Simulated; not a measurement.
# TiO2: response to strain, part 2 of 2

Aim: deform TiO2 (equal xy, yz and zx engineering shear strains of -1 %) and compute stress, forces and field gradients with LAPW, PAW and all-electron datasets made for the crystal.

DFT LDA; a database cell (COD). «Crystal datasets» are all-electron PAW datasets made for this crystal. The steps go on from the part before.

**5. Datasets made for this crystal**

The input, input.yaml:

```yaml
crystal:
  lattice:
    - [4.594, -0.02297, -0.02297]
    - [-0.02297, 4.594, -0.02297]
    - [-0.014795, -0.014795, 2.959]
  atoms:
    - { symbol: Ti, position: [0.0, 0.0, 0.0] }
    - { symbol: Ti, position: [0.5, 0.5, 0.5] }
    - { symbol: O, position: [0.306, 0.306, 0.0] }
    - { symbol: O, position: [0.194, 0.806, 0.5] }
    - { symbol: O, position: [0.694, 0.694, 0.0] }
    - { symbol: O, position: [0.806, 0.194, 0.5] }
kpoints:
  mp_grid: { grid: [7, 7, 10] }
scf:
  occupations: { method: fermi_dirac, width: 0.05 }
hamiltonian:
  xc: lda
  pseudopotentials: { kind: all_electron, datasets: crystal }
output:
  forces: true
  stress: true
  eigenvalues: true
  efg: { contact_densities: true }
```

The run is started by

```bash
dft run input.yaml --threads 2 --pin off --max-ram 8192MiB --backend cpu --events-out ev --progress --plain --runs-dir out
```

Output:

```text
hamiltonian.pseudopotentials.datasets: crystal makes datasets for this crystal and solves the spheres of its atoms anew in each pass: cutoff 480.0 eV, the density's 1920.0 eV; for an error of 0.50 meV an atom under PBE, 3.0 meV for the cell; an energy difference from a run of another recipe may be off by several times the error for the cell, under r2SCAN by more, where some 0.1 meV an atom stays at smaller errors; O in spheres of 0.900 Å, 6 of its electrons in bands; Ti in spheres of 1.021 Å, 12 of its electrons in bands
Engine: dft
Pseudopotentials: kind: all_electron
Pseudopotential: Ti, paw, valence charge 12, recommended cutoff 480 eV (normal), Koelling and Harmon's equation, gaussian nucleus
Pseudopotential: O, paw, valence charge 6, recommended cutoff 480 eV (normal), Koelling and Harmon's equation, gaussian nucleus
Functional definition: SPW92
  exchange = slater_x
  correlation = pw_c
Crystal: 6 atoms, lattice volume = 62.445 Å³
Basis set: ecut = 480 eV, 1495 PW (Γ)
Bands: 30, of which v1, the nominal top of the filled ones, is band 24 counted from 1 (23 counted from 0)
Symmetry: 4 space group operations
Space group: C2/m (ITA 12), of the structure as read, at distance tolerance 4.0e-5 Å
k-points: 144 of 490
Non-local potential: Ti, projectors of the file, l = 0: 2, l = 1: 3, l = 2: 2
Non-local potential: O, projectors of the file, l = 0: 1, l = 1: 2
PAW form: soft (Blöchl's): semilocal exchange-correlation on the pseudo side does not see the compensation charge
PAW one-centre angular grid: Ti, 590 points (default); XC on its mesh's 1853 points in the sphere
PAW one-centre angular grid: O, 110 points (default); XC on its mesh's 1909 points in the sphere
Initial density: superposition of atomic densities (neutral atoms: chi_scale 0, normalization atom)
Initial wavefunctions: pseudopotential atomic-orbital guess
Functional: x = slater, c = lda
iter 1 solved again at ethr=7.75e-2 eV; its pass at ethr=1.00e-1 eV (dr2=3.72e1 eV) is discarded
SCF iter   1: F=—  HF=-54530.706518 eV  |F-HF|=—  |Δ(HF+E_count)|=         —  Δρ=2.45e-1  dr2=3.70e1  ethr=7.75e-2  ⟨swp⟩=2.0  Hψ=20438  notcnv=0
preconditioner: auto → Resta (q_TF=auto, 2.611 Å⁻¹)  ε∞=3.7  [insulator: Δε(μ)=5.885 eV  Ē_g=18.862 eV  σ=0.050 eV  W_gap=1.00  n_scr=18 (ndim 8)  ℏωp=31.2 eV  f_vac=0.000  D(μ)=0.00/eV (n_scr^D=0)  ε∞_Penn≈3.7]
SCF iter   2: F=—  HF=-54522.805229 eV  |F-HF|=—  |Δ(HF+E_count)|=    7.90e0  Δρ=1.23e-1  dr2=5.72e0  ethr=7.70e-2  ⟨swp⟩=4.0  Hψ=12087  notcnv=0
SCF iter   3: F=—  HF=-54521.997433 eV  |F-HF|=—  |Δ(HF+E_count)|=   8.08e-1  Δρ=3.66e-2  dr2=7.29e-1  ethr=1.19e-2  ⟨swp⟩=3.5  Hψ=10395  notcnv=0
SCF iter   4: F=—  HF=-54522.045298 eV  |F-HF|=—  |Δ(HF+E_count)|=   4.79e-2  Δρ=4.71e-2  dr2=1.40e0  ethr=1.52e-3  ⟨swp⟩=4.0  Hψ=12881  notcnv=0  defer=1
SCF iter   5: F=—  HF=-54521.899165 eV  |F-HF|=—  |Δ(HF+E_count)|=   1.46e-1  Δρ=2.79e-2  dr2=5.17e-1  ethr=1.52e-3  ⟨swp⟩=2.0  Hψ=8640  notcnv=0
iter 6 solved again at ethr=2.43e-5 eV; its pass at ethr=1.08e-3 eV (dr2=1.17e-2 eV) is discarded
SCF iter   6: F=—  HF=-54521.834348 eV  |F-HF|=—  |Δ(HF+E_count)|=   6.48e-2  Δρ=4.80e-3  dr2=1.19e-2  ethr=2.43e-5  ⟨swp⟩=2.1  Hψ=19468  notcnv=0
SCF iter   7: F=—  HF=-54521.833584 eV  |F-HF|=—  |Δ(HF+E_count)|=   7.64e-4  Δρ=3.81e-3  dr2=8.47e-3  ethr=2.43e-5  ⟨swp⟩=4.0  Hψ=11403  notcnv=0
SCF iter   8: F=—  HF=-54521.832186 eV  |F-HF|=—  |Δ(HF+E_count)|=   1.40e-3  Δρ=1.17e-3  dr2=8.97e-4  ethr=1.76e-5  ⟨swp⟩=3.2  Hψ=8321  notcnv=0
SCF iter   9: F=—  HF=-54521.832093 eV  |F-HF|=—  |Δ(HF+E_count)|=   9.34e-5  Δρ=2.51e-4  dr2=4.39e-5  ethr=1.87e-6  ⟨swp⟩=3.7  Hψ=10363  notcnv=0
SCF iter  10: F=—  HF=-54521.832088 eV  |F-HF|=—  |Δ(HF+E_count)|=   5.05e-6  Δρ=9.49e-5  dr2=6.30e-6  ethr=9.15e-8  ⟨swp⟩=3.4  Hψ=8987  notcnv=0
SCF iter  11: F=—  HF=-54521.832087 eV  |F-HF|=—  |Δ(HF+E_count)|=   2.39e-7  Δρ=6.82e-5  dr2=3.28e-6  ethr=1.31e-8  ⟨swp⟩=3.1  Hψ=8465  notcnv=0
SCF iter  12: F=-54521.832087 eV  HF=-54521.832087 eV  |F-HF|=4.14e-8  |Δ(HF+E_count)|=   5.59e-7  Δρ=1.10e-5  dr2=6.70e-8  ethr=6.83e-9  ⟨swp⟩=3.2  Hψ=8363  notcnv=0
SCF 1 converged in 12 iterations: F = -54521.832096 eV  dr2 = 6.70e-8
  Residual-converged pass: ⟨swp⟩=5.0  Hψ=15317  notcnv=0  max |occ|·‖R‖ = 6.5e-6 eV (tolerance 6.7e-6 eV)  dr2=4.77e-8  dr2_onsite=1.36e-8  max |Δocc| = 7.6e-13
SCF converged after 12 iterations
Free energy (F): -54521.832096 eV
Harris-Foulkes:  -54521.832096 eV  (|F-HF|=4.14e-8)
Internal energy: -54521.832096 eV  (E = F + TS)
E sigma→0 (E₀):  -54521.832096 eV
Past the cutoff: the bands carry plane waves up to 1.75 times it, of which those up to 1.5 times it add -0.000171 eV an atom, each by itself; the spheres take 0.000139 eV an atom off the energy for waves past 1.75 times it
By the cutoff:   a pressure is off by up to 0.007 GPa (1.2 times the spheres' own share and the shells' term, over an atom's volume, and 0.004 GPa: a bound that held against runs at twice the plane waves)
Past the cutoffs: a stress includes 0.0020 GPa for waves and charges beyond them, in addition to the slope of what the spheres take
In the spheres:  the bands' charges fall short by 5.8e-7 e at most (sound up to 1e-3)
Fermi energy:    9.906832 eV
--- Per-component energies (eV) ---
  The terms above E_closure are by the made datasets' own strengths, without shells solved beside the bands.
--- Forces (eV/Å), atoms counted from 1 ---
  atom   1  Ti     0.00000000    -0.00000000     0.00000000
  atom   2  Ti    -0.00000000     0.00000000    -0.00000000
  atom   3  O     -0.06763219    -0.06763219    -0.10245587
  atom   4  O      0.07363662    -0.07363662     0.00000000
  atom   5  O      0.06763219     0.06763219     0.10245587
  atom   6  O     -0.07363662     0.07363662    -0.00000000
  max |Σ_I F_I| component: 8.67e-18 eV/Å
--- Stress (GPa, compression-positive) ---
       -6.557106       2.208176       1.456280
        2.208176      -6.557106       1.456280
        1.456280       1.456280      -9.744114
  P = ⅓ Tr σ = -7.6194 GPa (-76.194 kbar)
--- PAW observables at the nuclei: V_zz in 10²¹ V/m², potentials from the cell's mean, atoms counted from 1 ---
  atom   1  Ti V_zz =    -2.040884   η = 0.3882   by run symmetry: allowed
            electrostatic potential = -2523.679750 V   contact ρ = 56472.895034 e/Å³
  atom   2  Ti V_zz =    -3.269392   η = 0.5015   by run symmetry: allowed
            electrostatic potential = -2523.638495 V   contact ρ = 56472.834541 e/Å³
  atom   3  O  V_zz =    +1.916666   η = 0.7157   by run symmetry: allowed
            electrostatic potential = -622.170803 V   contact ρ = 2125.772039 e/Å³
  atom   4  O  V_zz =    +2.160000   η = 0.7450   by run symmetry: allowed
            electrostatic potential = -622.206767 V   contact ρ = 2125.780301 e/Å³
  atom   5  O  V_zz =    +1.916666   η = 0.7157   by run symmetry: allowed
            electrostatic potential = -622.170803 V   contact ρ = 2125.772039 e/Å³
  atom   6  O  V_zz =    +2.160000   η = 0.7450   by run symmetry: allowed
            electrostatic potential = -622.206767 V   contact ρ = 2125.780301 e/Å³
--- Band table (eV; the first three rows and the last of 144) ---
  k-point 0: bands = ["-47.2134", "-47.1712", "-23.8678", "-23.8284", "-23.6731", "-23.6728", "-23.6538", "-23.5970", "-8.9161", "-7.6944", "-6.9312", "-6.8736", "3.1751", "3.6316", "4.0124", "5.0744", "5.2303", "6.4115", "6.4868", "7.0422", "8.3274", "8.5726", "8.6118", "9.0129", "10.8601", "11.1739", "11.4097"]
  k-point 1: bands = ["-47.2091", "-47.1673", "-23.8556", "-23.8173", "-23.7005", "-23.6715", "-23.6701", "-23.6444", "-8.8054", "-7.6295", "-6.9863", "-6.9260", "3.3236", "3.7472", "4.1292", "4.9691", "5.0983", "6.6334", "6.6928", "6.7288", "7.8939", "8.3662", "8.3992", "8.9706", "11.1235", "11.2770", "11.3340"]
  k-point 2: bands = ["-47.1977", "-47.1570", "-23.8287", "-23.8151", "-23.7878", "-23.7666", "-23.6681", "-23.6636", "-8.5032", "-7.4697", "-7.1295", "-7.0628", "3.7293", "4.0542", "4.4739", "4.8436", "4.9398", "6.0256", "7.0000", "7.0234", "7.0881", "7.8541", "7.8714", "8.7663", "11.2087", "11.4656", "11.6060"]
  k-point 143: bands = ["-47.1676", "-47.1301", "-24.1272", "-24.0745", "-23.7072", "-23.7002", "-23.6902", "-23.6576", "-7.5948", "-7.5751", "-7.2963", "-7.1324", "4.0747", "4.2492", "4.4316", "4.5832", "5.4457", "5.5527", "6.3073", "6.3532", "7.6179", "7.7866", "8.2514", "8.3407", "11.3231", "11.6174", "12.1587"]
```

It took 32 s on 2 threads of Intel Xeon 6975P-C (Granite Rapids), shared host; peak memory 1.5 GiB.

In short: pressure -7.62 GPa; gap on the k mesh 1.85 eV; largest force 0.140 eV/Å; Vzz Ti1 -2.04 (η = 0.39), Ti2 -3.27 (η = 0.50), O3 1.92 (η = 0.72), O4 2.16 (η = 0.74) (10²¹ V/m²).

**6. Side by side**

Stress (GPa, compression positive):

| method | xx | yy | zz | yz | xz | xy |
| --- | --- | --- | --- | --- | --- | --- |
| LAPW | -6.56 | -6.56 | -9.75 | 1.46 | 1.46 | 2.21 |
| PAW | -6.74 | -6.74 | -10.03 | 1.45 | 1.45 | 2.20 |
| crystal datasets | -6.56 | -6.56 | -9.74 | 1.46 | 1.46 | 2.21 |

Forces (eV/Å):

| atom | LAPW x | LAPW y | LAPW z | PAW x | PAW y | PAW z | crystal datasets x | crystal datasets y | crystal datasets z |
| --- | --- | --- | --- | --- | --- | --- | --- | --- | --- |
| Ti1 | 0.000 | 0.000 | 0.000 | 0.000 | 0.000 | 0.000 | 0.000 | 0.000 | 0.000 |
| Ti2 | 0.000 | 0.000 | 0.000 | 0.000 | 0.000 | 0.000 | 0.000 | 0.000 | 0.000 |
| O3 | -0.067 | -0.067 | -0.102 | -0.063 | -0.063 | -0.101 | -0.068 | -0.068 | -0.102 |
| O4 | 0.074 | -0.074 | 0.000 | 0.070 | -0.070 | 0.000 | 0.074 | -0.074 | 0.000 |
| O5 | 0.067 | 0.067 | 0.102 | 0.063 | 0.063 | 0.101 | 0.068 | 0.068 | 0.102 |
| O6 | -0.074 | 0.074 | 0.000 | -0.070 | 0.070 | 0.000 | -0.074 | 0.074 | 0.000 |

| method | pressure (GPa) | gap on the k mesh (eV) | largest force (eV/Å) | Vzz Ti1 (10²¹ V/m²) | Vzz Ti2 (10²¹ V/m²) | Vzz O3 (10²¹ V/m²) | SCF cycles, all passes |
| --- | --- | --- | --- | --- | --- | --- | --- |
| LAPW | -7.62 | 1.85 | 0.140 | – | – | – | 13 |
| PAW | -7.84 | 1.85 | 0.135 | -2.09 | -3.32 | 2.00 | 8 |
| crystal datasets | -7.62 | 1.85 | 0.140 | -2.04 | -3.27 | 1.92 | 12 |

**7. Summary of results**

What follows sums up all 2 parts.

| quantity | value |
| --- | --- |
| pressure | LAPW -7.62, PAW -7.84, crystal datasets -7.62 GPa |
| largest shear or deviatoric stress (LAPW) | 2.21 GPa |

The largest part of the stress beyond the pressure is 2.21 GPa in size, in the xy component; the atoms are carried along and not relaxed. No run of the undeformed cell stands beside it, so the pressure holds what the given cell had before the change. PAW: stress within 0.28 GPa of LAPW, forces within 4 meV/Å. Crystal datasets: stress within 0.01 GPa of LAPW, forces within 1 meV/Å.
